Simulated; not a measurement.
# Ta3SiC2: what a guessed cell relaxes into, part 4 of 4

Where does this trial cell of Ta3SiC2 go when cell and atoms are let free?

DFT PBE, scalar-relativistic, plane waves, PAW. The steps go on from the part before.

## (5) Full relaxation

The end of the coarse run is made exact in the group found at a tolerance of 0.06 Å and reduced to its primitive cell.

File input.yaml:

```yaml
crystal:
  lattice:
    - [2.2259552365, -7.1630671026, 0.0]
    - [2.2259552365, 7.1630671026, 0.0]
    - [0.0, 0.0, 3.0092345539]
  atoms:
    - { symbol: Ta, position: [0.1807724318, 0.8192275682, 0.0] }
    - { symbol: Ta, position: [0.8192275682, 0.1807724318, 0.0] }
    - { symbol: Ta, position: [0.0, 0.0, 0.5] }
    - { symbol: Si, position: [0.5, 0.5, 0.0] }
    - { symbol: C, position: [0.0, 0.5, 0.5] }
    - { symbol: C, position: [0.5, 0.0, 0.5] }
basis:
  ecutwfc: 420
kpoints:
  mp_grid: { grid: [10, 10, 12] }
hamiltonian:
  xc: pbe
scf:
  occupations: { method: gaussian, width: 0.1 }
output:
  forces: true
  stress: true
  eigenvalues: true
relax:
  adjacent_minimum: "off"
  f_tol: 0.01
  max_steps: 80
  cell: { stress_tol: 0.05 }
```

Started as:

```sh
$ dft run input.yaml --threads 1 --pin off --max-ram 2560MiB --backend cpu --events-out ev --progress --plain --runs-dir out
```

What it wrote:

```text
Warning: RAYON_NUM_THREADS=1 ignored (pool sized by the plan → 1); use --threads N
Engine: dft, aarch64-unknown-linux-gnu
Pseudopotentials: kind: paw
Pseudopotential: Ta, paw, valence charge 13, recommended cutoff 420 eV (normal), Ta.paw
Pseudopotential: Si, paw, valence charge 4, recommended cutoff 420 eV (normal), Si.paw
Pseudopotential: C, paw, valence charge 4, recommended cutoff 420 eV (normal), C.paw
Functional definition: PBE
  parameter kappa = 0.804
  parameter beta = 0.06672455060314922
  exchange = pbe_x(kappa = kappa, mu = beta*pi^2/3)
  correlation = pbe_c(beta = beta)
Crystal: 6 atoms, lattice volume = 95.962 Å³
Basis set: ecut = 420 eV, 1855 PW (Γ), exchange–correlation on 108×108×48 points (8 copies of the dense FFT grid, shifted against one another)
Bands: 32, of which v1, the nominal top of the filled ones, is band 26 counted from 1 (25 counted from 0)
Symmetry: 8 space group operations
Space group: Cmmm (ITA 65), of the structure as read, at distance tolerance 4.6e-5 Å
k-points: 217 of 1200
Non-local potential: Ta, projectors of the file, l = 0: 3, l = 1: 2, l = 2: 2, l = 3: 1
Non-local potential: Si, projectors of the file, l = 0: 2, l = 1: 2, l = 2: 2
Non-local potential: C, projectors of the file, l = 0: 2, l = 1: 2, l = 2: 1
PAW form: soft (Blöchl's): semilocal exchange-correlation on the pseudo side does not see the compensation charge
PAW one-centre angular grid: Ta, 590 points (default); XC on 64 Gauss nodes
PAW one-centre angular grid: Si, 110 points (default); XC on 64 Gauss nodes
PAW one-centre angular grid: C, 110 points (default); XC on 64 Gauss nodes
Initial density: superposition of atomic densities (neutral atoms: chi_scale 0, normalization atom), corrected by the library's trained network
Initial wavefunctions: pseudopotential atomic-orbital guess
Functional: x = pbe(κ = 0.804, μ = 0.2195149727645171), c = pbe(β = 0.06672455060314922)
SCF iter   1: F=—  HF=-30932.942764 eV  |F-HF|=—  |Δ(HF+E_count)|=         —  Δρ=7.83e-3  dr2=9.78e-2  ethr=1.77e-3  ⟨swp⟩=6.2  Hψ=30073  notcnv=0
preconditioner: auto → Kerker (q_TF=auto, 2.455 Å⁻¹)  [metal: Δε(μ)=0.009 eV  Ē_g=6.530 eV  σ=0.100 eV  W_gap=0.05  n_scr=18 (ndim 8)  ℏωp=19.7 eV  f_vac=0.000  D(μ)=2.60/eV (n_scr^D=14)]
SCF iter   2: F=—  HF=-30932.930058 eV  |F-HF|=—  |Δ(HF+E_count)|=   1.27e-2  Δρ=4.35e-3  dr2=2.32e-2  ethr=1.92e-4  ⟨swp⟩=1.1  Hψ=8713  notcnv=0  defer=1
SCF iter   3: F=—  HF=-30932.925083 eV  |F-HF|=—  |Δ(HF+E_count)|=   4.97e-3  Δρ=9.34e-4  dr2=1.42e-3  ethr=4.55e-5  ⟨swp⟩=2.4  Hψ=9502  notcnv=0  defer=1
SCF iter   4: F=—  HF=-30932.924829 eV  |F-HF|=—  |Δ(HF+E_count)|=   2.54e-4  Δρ=2.72e-4  dr2=8.92e-5  ethr=2.78e-6  ⟨swp⟩=2.0  Hψ=9120  notcnv=0  defer=1
SCF iter   5: F=—  HF=-30932.924880 eV  |F-HF|=—  |Δ(HF+E_count)|=   5.09e-5  Δρ=1.32e-4  dr2=2.48e-5  ethr=1.75e-7  ⟨swp⟩=2.0  Hψ=9554  notcnv=0  defer=2
SCF iter   6: F=—  HF=-30932.924878 eV  |F-HF|=—  |Δ(HF+E_count)|=   1.93e-6  Δρ=3.16e-5  dr2=1.27e-6  ethr=4.87e-8  ⟨swp⟩=2.0  Hψ=9091  notcnv=0  defer=2
SCF iter   7: F=—  HF=-30932.924879 eV  |F-HF|=—  |Δ(HF+E_count)|=   4.34e-7  Δρ=7.47e-6  dr2=1.39e-7  ethr=2.49e-9  ⟨swp⟩=2.0  Hψ=8992  notcnv=0  defer=2
SCF iter   8: F=-30932.924879 eV  HF=-30932.924879 eV  |F-HF|=9.82e-11  |Δ(HF+E_count)|=   2.45e-8  Δρ=1.58e-6  dr2=2.25e-9  ethr=1.96e-10  ⟨swp⟩=9.1  Hψ=27185  notcnv=0
SCF 1 converged in 8 iterations: F = -30932.924879 eV  dr2 = 2.25e-9
relax step   1: F+E_penalty+E_count = -30932.92487866 eV  Δ(F+E_penalty+E_count) = +0.000e0 eV  max|allowed force component| = 2.150e-1 eV/Å  Δτ_max = 0.0000 Å  P = -0.021 GPa  Ω = 95.962 Å³  (8 SCF iters, dr2 threshold 1.00e-7 eV, accepted)
Crystal: 6 atoms, lattice volume = 97.840 Å³
Basis set: ecut = 420 eV, 1889 PW (Γ), exchange–correlation on 108×108×48 points (8 copies of the dense FFT grid, shifted against one another)
Initial density: handed on by an earlier stage of this run
Initial wavefunctions: those handed on with the density
iter 1 solved again at ethr=1.02e-4 eV; its pass at ethr=3.10e-3 eV (dr2=5.21e-2 eV) is discarded
SCF iter   1: F=—  HF=-30932.921619 eV  |F-HF|=—  |Δ(HF+E_count)|=         —  Δρ=4.12e-3  dr2=5.10e-2  ethr=1.02e-4  ⟨swp⟩=1.1  Hψ=37894  notcnv=0
preconditioner: auto → Kerker (q_TF=auto, 2.448 Å⁻¹)  [metal: Δε(μ)=0.006 eV  Ē_g=6.533 eV  σ=0.100 eV  W_gap=0.03  n_scr=18 (ndim 8)  ℏωp=19.5 eV  f_vac=0.000  D(μ)=2.73/eV (n_scr^D=14)]
SCF iter   2: F=—  HF=-30932.916227 eV  |F-HF|=—  |Δ(HF+E_count)|=   5.39e-3  Δρ=1.63e-3  dr2=4.89e-3  ethr=1.00e-4  ⟨swp⟩=1.7  Hψ=7164  notcnv=0
SCF iter   3: F=—  HF=-30932.915509 eV  |F-HF|=—  |Δ(HF+E_count)|=   7.18e-4  Δρ=6.98e-4  dr2=9.74e-4  ethr=9.58e-6  ⟨swp⟩=1.9  Hψ=8025  notcnv=0
SCF iter   4: F=—  HF=-30932.915390 eV  |F-HF|=—  |Δ(HF+E_count)|=   1.18e-4  Δρ=2.97e-4  dr2=1.26e-4  ethr=1.91e-6  ⟨swp⟩=2.0  Hψ=9619  notcnv=0
SCF iter   5: F=—  HF=-30932.915426 eV  |F-HF|=—  |Δ(HF+E_count)|=   3.52e-5  Δρ=1.26e-4  dr2=1.95e-5  ethr=2.48e-7  ⟨swp⟩=2.0  Hψ=9134  notcnv=0
SCF iter   6: F=—  HF=-30932.915427 eV  |F-HF|=—  |Δ(HF+E_count)|=   1.44e-6  Δρ=6.81e-5  dr2=7.38e-6  ethr=3.82e-8  ⟨swp⟩=2.0  Hψ=9875  notcnv=0
SCF iter   7: F=-30932.915426 eV  HF=-30932.915426 eV  |F-HF|=9.23e-9  |Δ(HF+E_count)|=   9.36e-7  Δρ=9.21e-6  dr2=1.23e-7  ethr=1.18e-9  ⟨swp⟩=4.9  Hψ=30640  notcnv=0
SCF 2 converged in 7 iterations: F = -30932.915426 eV  dr2 = 1.23e-7
relax step   2: F+E_penalty+E_count = -30932.91542616 eV  Δ(F+E_penalty+E_count) = +9.453e-3 eV  max|allowed force component| = 2.081e-1 eV/Å  Δτ_max = 0.0282 Å  P = -1.127 GPa  Ω = 97.840 Å³  energy of the carried Pulay correction = -1.707e-3 eV  (7 SCF iters, dr2 threshold 6.00e-7 eV, rejected (line search))
Crystal: 6 atoms, lattice volume = 96.578 Å³
Basis set: ecut = 420 eV, 1873 PW (Γ), exchange–correlation on 108×108×48 points (8 copies of the dense FFT grid, shifted against one another)
iter 1 solved again at ethr=1.55e-5 eV; its pass at ethr=3.10e-3 eV (dr2=7.91e-3 eV) is discarded
SCF iter   1: F=—  HF=-30932.931625 eV  |F-HF|=—  |Δ(HF+E_count)|=         —  Δρ=1.97e-3  dr2=8.28e-3  ethr=1.55e-5  ⟨swp⟩=1.6  Hψ=36775  notcnv=0
preconditioner: auto → Kerker (q_TF=auto, 2.453 Å⁻¹)  [metal: Δε(μ)=0.005 eV  Ē_g=6.528 eV  σ=0.100 eV  W_gap=0.03  n_scr=18 (ndim 8)  ℏωp=19.6 eV  f_vac=0.000  D(μ)=2.77/eV (n_scr^D=18)]
SCF iter   2: F=—  HF=-30932.930485 eV  |F-HF|=—  |Δ(HF+E_count)|=   1.14e-3  Δρ=9.31e-4  dr2=1.25e-3  ethr=1.55e-5  ⟨swp⟩=2.0  Hψ=7501  notcnv=0
SCF iter   3: F=—  HF=-30932.930229 eV  |F-HF|=—  |Δ(HF+E_count)|=   2.56e-4  Δρ=3.29e-4  dr2=1.94e-4  ethr=2.45e-6  ⟨swp⟩=2.2  Hψ=8311  notcnv=0
SCF iter   4: F=—  HF=-30932.930199 eV  |F-HF|=—  |Δ(HF+E_count)|=   3.00e-5  Δρ=1.26e-4  dr2=2.32e-5  ethr=3.81e-7  ⟨swp⟩=2.0  Hψ=9544  notcnv=0
SCF iter   5: F=—  HF=-30932.930185 eV  |F-HF|=—  |Δ(HF+E_count)|=   1.31e-5  Δρ=5.12e-5  dr2=4.10e-6  ethr=4.56e-8  ⟨swp⟩=2.0  Hψ=9558  notcnv=0
SCF iter   6: F=—  HF=-30932.930246 eV  |F-HF|=—  |Δ(HF+E_count)|=   6.05e-5  Δρ=1.91e-5  dr2=7.19e-7  ethr=8.04e-9  ⟨swp⟩=2.0  Hψ=9383  notcnv=0
SCF iter   7: F=—  HF=-30932.930246 eV  |F-HF|=—  |Δ(HF+E_count)|=   5.96e-8  Δρ=3.03e-6  dr2=1.15e-8  ethr=1.41e-9  ⟨swp⟩=2.0  Hψ=9876  notcnv=0
SCF iter   8: F=—  HF=-30932.930246 eV  |F-HF|=—  |Δ(HF+E_count)|=   4.44e-9  Δρ=8.86e-7  dr2=1.30e-9  ethr=2.25e-11  ⟨swp⟩=2.0  Hψ=9892  notcnv=0
SCF iter   9: F=-30932.930246 eV  HF=-30932.930246 eV  |F-HF|=0.00e0  |Δ(HF+E_count)|=  9.82e-11  Δρ=1.44e-7  dr2=2.36e-11  ethr=1.00e-12  ⟨swp⟩=3.6  Hψ=29096  notcnv=0
the search or the solves at the SCF's close seem to have found levels that the self-consistency loop had missed (the run counts 3). By its estimate they hold under 1e-12 electrons; where the run keeps them, the occupations were computed again with them
SCF 3 converged in 9 iterations: F = -30932.930246 eV  dr2 = 2.36e-11
relax step   3: F+E_penalty+E_count = -30932.93024602 eV  Δ(F+E_penalty+E_count) = -5.367e-3 eV  max|allowed force component| = 2.326e-3 eV/Å  Δτ_max = 0.0144 Å  P = +0.055 GPa  Ω = 96.578 Å³  energy of the carried Pulay correction = -5.637e-4 eV  (9 SCF iters, accepted)
Crystal: 6 atoms, lattice volume = 96.676 Å³
Basis set: ecut = 420 eV, 1871 PW (Γ), exchange–correlation on 108×108×48 points (8 copies of the dense FFT grid, shifted against one another)
iter 1 solved again at ethr=1.94e-6 eV; its pass at ethr=3.10e-3 eV (dr2=9.87e-4 eV) is discarded
SCF iter   1: F=—  HF=-30932.930443 eV  |F-HF|=—  |Δ(HF+E_count)|=         —  Δρ=4.28e-4  dr2=9.66e-4  ethr=1.94e-6  ⟨swp⟩=2.0  Hψ=35716  notcnv=0
preconditioner: auto → Kerker (q_TF=auto, 2.452 Å⁻¹)  [metal: Δε(μ)=0.003 eV  Ē_g=6.532 eV  σ=0.100 eV  W_gap=0.01  n_scr=18 (ndim 8)  ℏωp=19.6 eV  f_vac=0.000  D(μ)=2.79/eV (n_scr^D=18)]
SCF iter   2: F=—  HF=-30932.930363 eV  |F-HF|=—  |Δ(HF+E_count)|=   8.00e-5  Δρ=2.01e-4  dr2=1.73e-4  ethr=1.89e-6  ⟨swp⟩=1.2  Hψ=6990  notcnv=0
SCF iter   3: F=—  HF=-30932.930387 eV  |F-HF|=—  |Δ(HF+E_count)|=   2.41e-5  Δρ=7.47e-5  dr2=3.06e-5  ethr=3.39e-7  ⟨swp⟩=1.1  Hψ=6985  notcnv=0
SCF iter   4: F=—  HF=-30932.930382 eV  |F-HF|=—  |Δ(HF+E_count)|=   4.25e-6  Δρ=2.91e-5  dr2=1.22e-6  ethr=5.99e-8  ⟨swp⟩=2.0  Hψ=7749  notcnv=0
SCF iter   5: F=-30932.930382 eV  HF=-30932.930382 eV  |F-HF|=1.18e-7  |Δ(HF+E_count)|=   2.74e-7  Δρ=9.04e-6  dr2=1.90e-7  ethr=3.81e-10  ⟨swp⟩=7.1  Hψ=31749  notcnv=0
SCF 4 converged in 5 iterations: F = -30932.930382 eV  dr2 = 1.90e-7
relax step   4: F+E_penalty+E_count = -30932.93038209 eV  Δ(F+E_penalty+E_count) = -1.361e-4 eV  max|allowed force component| = 2.222e-3 eV/Å  Δτ_max = 0.0015 Å  P = -0.063 GPa  Ω = 96.676 Å³  energy of the carried Pulay correction = -6.529e-4 eV  (5 SCF iters, dr2 threshold 1.94e-7 eV, accepted)
Crystal: 6 atoms, lattice volume = 96.641 Å³
iter 1 solved again at ethr=1.09e-8 eV; its pass at ethr=3.10e-3 eV (dr2=5.54e-6 eV) is discarded
SCF iter   1: F=—  HF=-30932.930432 eV  |F-HF|=—  |Δ(HF+E_count)|=         —  Δρ=6.08e-5  dr2=5.84e-6  ethr=1.09e-8  ⟨swp⟩=2.0  Hψ=35760  notcnv=0
preconditioner: auto → Kerker (q_TF=auto, 2.453 Å⁻¹)  [metal: Δε(μ)=0.003 eV  Ē_g=6.532 eV  σ=0.100 eV  W_gap=0.02  n_scr=18 (ndim 8)  ℏωp=19.6 eV  f_vac=0.000  D(μ)=2.78/eV (n_scr^D=18)]
SCF iter   2: F=—  HF=-30932.930422 eV  |F-HF|=—  |Δ(HF+E_count)|=   9.93e-6  Δρ=2.41e-5  dr2=1.18e-6  ethr=1.09e-8  ⟨swp⟩=2.0  Hψ=9301  notcnv=0
SCF iter   3: F=—  HF=-30932.930422 eV  |F-HF|=—  |Δ(HF+E_count)|=   2.91e-7  Δρ=8.98e-6  dr2=1.90e-7  ethr=2.30e-9  ⟨swp⟩=2.3  Hψ=8827  notcnv=0
SCF iter   4: F=-30932.930422 eV  HF=-30932.930422 eV  |F-HF|=4.14e-9  |Δ(HF+E_count)|=   6.02e-8  Δρ=2.90e-6  dr2=1.66e-8  ethr=5.25e-11  ⟨swp⟩=3.5  Hψ=27023  notcnv=0
SCF 5 converged in 4 iterations: F = -30932.930422 eV  dr2 = 1.66e-8
relax step   5: F+E_penalty+E_count = -30932.93042179 eV  Δ(F+E_penalty+E_count) = -3.970e-5 eV  max|allowed force component| = 1.149e-3 eV/Å  Δτ_max = 0.0001 Å  P = +0.014 GPa  Ω = 96.641 Å³  energy of the carried Pulay correction = -6.207e-4 eV  (4 SCF iters, dr2 threshold 2.68e-8 eV, accepted)
Initial wavefunctions: pseudopotential atomic-orbital guess (no wavefunctions were taken with the density)
iter 1 solved again at ethr=7.15e-8 eV; its pass at ethr=3.10e-3 eV (dr2=3.64e-5 eV) is discarded
SCF iter   1: F=—  HF=-30932.930909 eV  |F-HF|=—  |Δ(HF+E_count)|=         —  Δρ=1.05e-4  dr2=3.48e-7  ethr=7.15e-8  ⟨swp⟩=4.0  Hψ=49715  notcnv=0
preconditioner: auto → Kerker (q_TF=auto, 2.453 Å⁻¹)  [metal: Δε(μ)=0.003 eV  Ē_g=6.531 eV  σ=0.100 eV  W_gap=0.02  n_scr=18 (ndim 8)  ℏωp=19.6 eV  f_vac=0.000  D(μ)=2.78/eV (n_scr^D=18)]
SCF iter   2: F=—  HF=-30932.931011 eV  |F-HF|=—  |Δ(HF+E_count)|=   1.02e-4  Δρ=5.36e-5  dr2=9.15e-8  ethr=6.82e-10  ⟨swp⟩=2.1  Hψ=9561  notcnv=0
SCF iter   3: F=—  HF=-30932.931030 eV  |F-HF|=—  |Δ(HF+E_count)|=   1.87e-5  Δρ=4.11e-6  dr2=7.19e-9  ethr=1.79e-10  ⟨swp⟩=2.0  Hψ=9001  notcnv=0
SCF iter   4: F=—  HF=-30932.931030 eV  |F-HF|=—  |Δ(HF+E_count)|=   6.68e-8  Δρ=9.84e-7  dr2=1.15e-9  ethr=1.41e-11  ⟨swp⟩=2.0  Hψ=9708  notcnv=0
SCF iter   5: F=—  HF=-30932.931030 eV  |F-HF|=—  |Δ(HF+E_count)|=   3.14e-9  Δρ=3.01e-7  dr2=2.21e-10  ethr=2.25e-12  ⟨swp⟩=2.0  Hψ=9189  notcnv=0
SCF iter   6: F=-30932.931030 eV  HF=-30932.931030 eV  |F-HF|=3.64e-12  |Δ(HF+E_count)|=  5.09e-11  Δρ=8.96e-8  dr2=7.75e-12  ethr=1.00e-12  ⟨swp⟩=5.8  Hψ=25367  notcnv=0
SCF 6 converged in 6 iterations: F = -30932.931030 eV  dr2 = 7.75e-12
relax step   6: F+E_penalty+E_count = -30932.93102986 eV  Δ(F+E_penalty+E_count) = -6.081e-4 eV  max|allowed force component| = 1.105e-3 eV/Å  Δτ_max = 0.0000 Å  P = +0.024 GPa  Ω = 96.641 Å³  stress off target by 2.81e-2 GPa  SCF on the basis re-selected at this cell (its energy is not comparable with the rows above)  (6 SCF iters)
basis re-selected at this cell: Δ(F+E_penalty+E_count) = -6.081e-4 eV, ΔP = +0.010 GPa vs the last step (what re-selecting the basis moved, of the pressure what is left beyond the Pulay correction that the steps carried, after the strain that the cell walked since its last selection, with what the two solves' SCF thresholds leave and, on support functions, any second-order correction that the steps lacked; it is no measure of the basis error at this ecutwfc). This SCF's stress stands 2.81e-2 GPa from its target on what of the cell is left free (relax.cell.stress_tol is 5.00e-2 GPa) and its largest allowed force component is 1.10e-3 eV/Å (relax.f_tol is 1.00e-2 eV/Å): within both
SCF converged after 6 iterations
Free energy (F): -30932.931030 eV
Harris-Foulkes:  -30932.931030 eV  (|F-HF|=3.64e-12)
Internal energy: -30932.917141 eV  (E = F + TS)
E sigma→0 (E₀):  -30932.924085 eV
Entropy (-TS):   -0.013889 eV (-2.315 meV/atom)
Fermi energy:    12.974344 eV
--- Per-component energies (eV) ---
  E_band       = -479.875839
  E_kinetic    = 1308.978362
  E_local      = -3061.242934  (includes V_loc(G=0)·N_el)
  E_nonlocal   = 124.061288
  E_hartree    = 1138.946004
  E_xc         = -804.718810
  E_vxc        = -775.292457  (∫ρ·V_xc dr)
  E_paw        = -25900.391380  (= ΣΔE_a)
  E_vpaw       = -354.272577  (= ΣTr[D̂ρ^β])
  E_aug_tail   = 0.000482  (compensation charges beyond the density's cutoff)
  E_ewald      = -3738.550154
  E_smearing   = -0.013889  (= −TS)
  E_closure    = 0.000000  (closes the sum)
  Σ components = -30932.931030   (vs F -30932.931030, Δ=0.00e0)
--- Forces (eV/Å), atoms counted from 1 ---
  atom   1  Ta     0.00000000     0.00110493     0.00000000
  atom   2  Ta     0.00000000    -0.00110493     0.00000000
  atom   3  Ta     0.00000000     0.00000000     0.00000000
  atom   4  Si     0.00000000     0.00000000     0.00000000
  atom   5  C     -0.00000000     0.00000000     0.00000000
  atom   6  C      0.00000000    -0.00000000     0.00000000
  max |Σ_I F_I| component: 7.89e-31 eV/Å
--- Stress (GPa, compression-positive) ---
        0.019775       0.000000       0.000000
        0.000000       0.023138       0.000000
        0.000000       0.000000       0.028119
  P = ⅓ Tr σ = 0.0237 GPa (0.237 kbar)
--- Band table (eV; the first three rows and the last of 217) ---
  k-point 0: bands = ["-54.7248", "-54.6883", "-54.6211", "-21.5732", "-21.4687", "-21.3902", "-21.3398", "-21.2134", "-21.0404", "-20.9319", "-20.8658", "-20.8038", "-0.0464", "3.6200", "4.4389", "5.6913", "7.3134", "9.9282", "10.0606", "10.0794", "10.8242", "10.8876", "11.2764", "11.8562", "12.1490", "13.0949", "14.3380", "15.0728", "15.2677", "15.5176", "15.6464", "16.1603"]
  k-point 1: bands = ["-54.7225", "-54.6863", "-54.6195", "-21.5677", "-21.4670", "-21.3786", "-21.3349", "-21.2092", "-21.0821", "-20.9890", "-20.8548", "-20.8395", "0.0677", "3.7405", "4.3926", "5.8865", "7.3906", "9.5234", "9.8155", "10.2888", "10.8786", "10.9531", "11.1106", "12.1404", "12.4845", "12.5055", "14.0038", "14.9641", "15.1976", "15.6471", "15.6712", "16.3328"]
  k-point 2: bands = ["-54.7164", "-54.6806", "-54.6150", "-21.5526", "-21.4656", "-21.3470", "-21.3216", "-21.1977", "-21.1946", "-21.1138", "-20.9328", "-20.8543", "0.3793", "4.0916", "4.2575", "6.3886", "7.6527", "8.8397", "9.3572", "10.6885", "10.7796", "10.8259", "11.1933", "11.4818", "12.6814", "13.1973", "13.3428", "14.7869", "14.9744", "15.0175", "16.1940", "16.3888"]
  k-point 216: bands = ["-54.6909", "-54.6575", "-54.5966", "-21.6990", "-21.5465", "-21.4900", "-21.4334", "-21.3856", "-21.2666", "-21.1501", "-21.0460", "-20.9528", "1.6492", "3.6138", "6.9602", "7.1014", "7.2003", "8.3248", "8.5038", "9.0778", "9.6446", "10.7578", "10.8995", "11.9889", "12.6149", "12.6425", "14.5148", "15.0131", "15.4575", "15.8919", "17.4281", "17.6461"]
--- Relaxed structure (5 steps of the walk, 4 accepted, 1 SCFs on fresh bases) ---
  F+E_penalty+E_count = -30932.93102986 eV   max|allowed force component| = 1.105e-3 eV/Å   (the final SCF, on the basis selected at the relaxed cell)
  cell:  # Å, volume = 96.6407 Å³
    - [2.2459938206738563, -7.178500673798838, 0.0]
    - [2.2459938206738563, 7.178500673798838, 0.0]
    - [0.0, 0.0, 2.9970073709559624]
  atoms:
    - { symbol: Ta, position: [0.18187876181075613, 0.8181212381892439, 0.0] }
    - { symbol: Ta, position: [0.8181212381892439, 0.18187876181075613, 0.0] }
    - { symbol: Ta, position: [-5.045334896146034e-21, 5.045334896146043e-21, 0.49999999999999994] }
    - { symbol: Si, position: [0.5, 0.5, 0.0] }
    - { symbol: C, position: [0.0, 0.5, 0.49999999999999994] }
    - { symbol: C, position: [0.5, 0.0, 0.49999999999999994] }
```

Run time: 3.1 min. Hardware: 1 thread of Arm Neoverse V2, shared host; peak memory 0.76 GiB.

The steps of the relaxation:

```csv
step,E - E(step 1) (eV/cell),largest force component (eV/Å),pressure (GPa),volume (Å³)
1,0.0000,0.2150,-0.02,95.96
2,0.0095,0.2081,-1.13,97.84
3,-0.0054,0.0023,0.05,96.58
4,-0.0055,0.0022,-0.06,96.68
5,-0.0055,0.0011,0.01,96.64
6,-0.0062,0.0011,0.02,96.64
```

Step 1 is the start. Step 6 repeats the geometry before it on a plane-wave basis chosen anew for that cell, so its energy need not be comparable with the rows above. Step 2 was tried and not accepted.

Lengths and angles in the start's conventional setting:

|  | before | after | change |
| --- | --- | --- | --- |
| a (Å) | 4.452 | 4.492 | +0.9 % |
| b (Å) | 14.326 | 14.357 | +0.2 % |
| c (Å) | 3.009 | 2.997 | -0.4 % |
| volume (Å³/atom) | 15.99 | 16.11 | +0.7 % |
| shortest distance (Å) | 2.118 | 2.113 | -0.3 % |
| space group (0.01 Å) | Cmmm | Cmmm | same |

Forces and stress were held to the start's 8 operations: a distortion of lower symmetry was not tested.

## (6) What came out

What follows sums up all 4 parts. Changes of volume or cell count from the first structure of part 1.

| quantity | value |
| --- | --- |
| symmetry at the end (tolerance 0.05 Å) | space group Cmmm (No. 65) |
| conventional cell | a = 4.492 Å, b = 14.357 Å, c = 2.997 Å, α = 90.00°, β = 90.00°, γ = 90.00° |
| volume | 16.11 Å³/atom |
| energy over the elements | +0.25 eV/atom |
| gap on the mesh | none (metal) |

What this shows: The space group Cmmm (No. 65) is kept, and the volume per atom grows by 16.3 % from the first guess. With a positive formation energy it can't be a ground state. No finished test with a distortion of lower symmetry is shown, so the end may be a saddle point. The runs treat Ta without spin-orbit coupling.
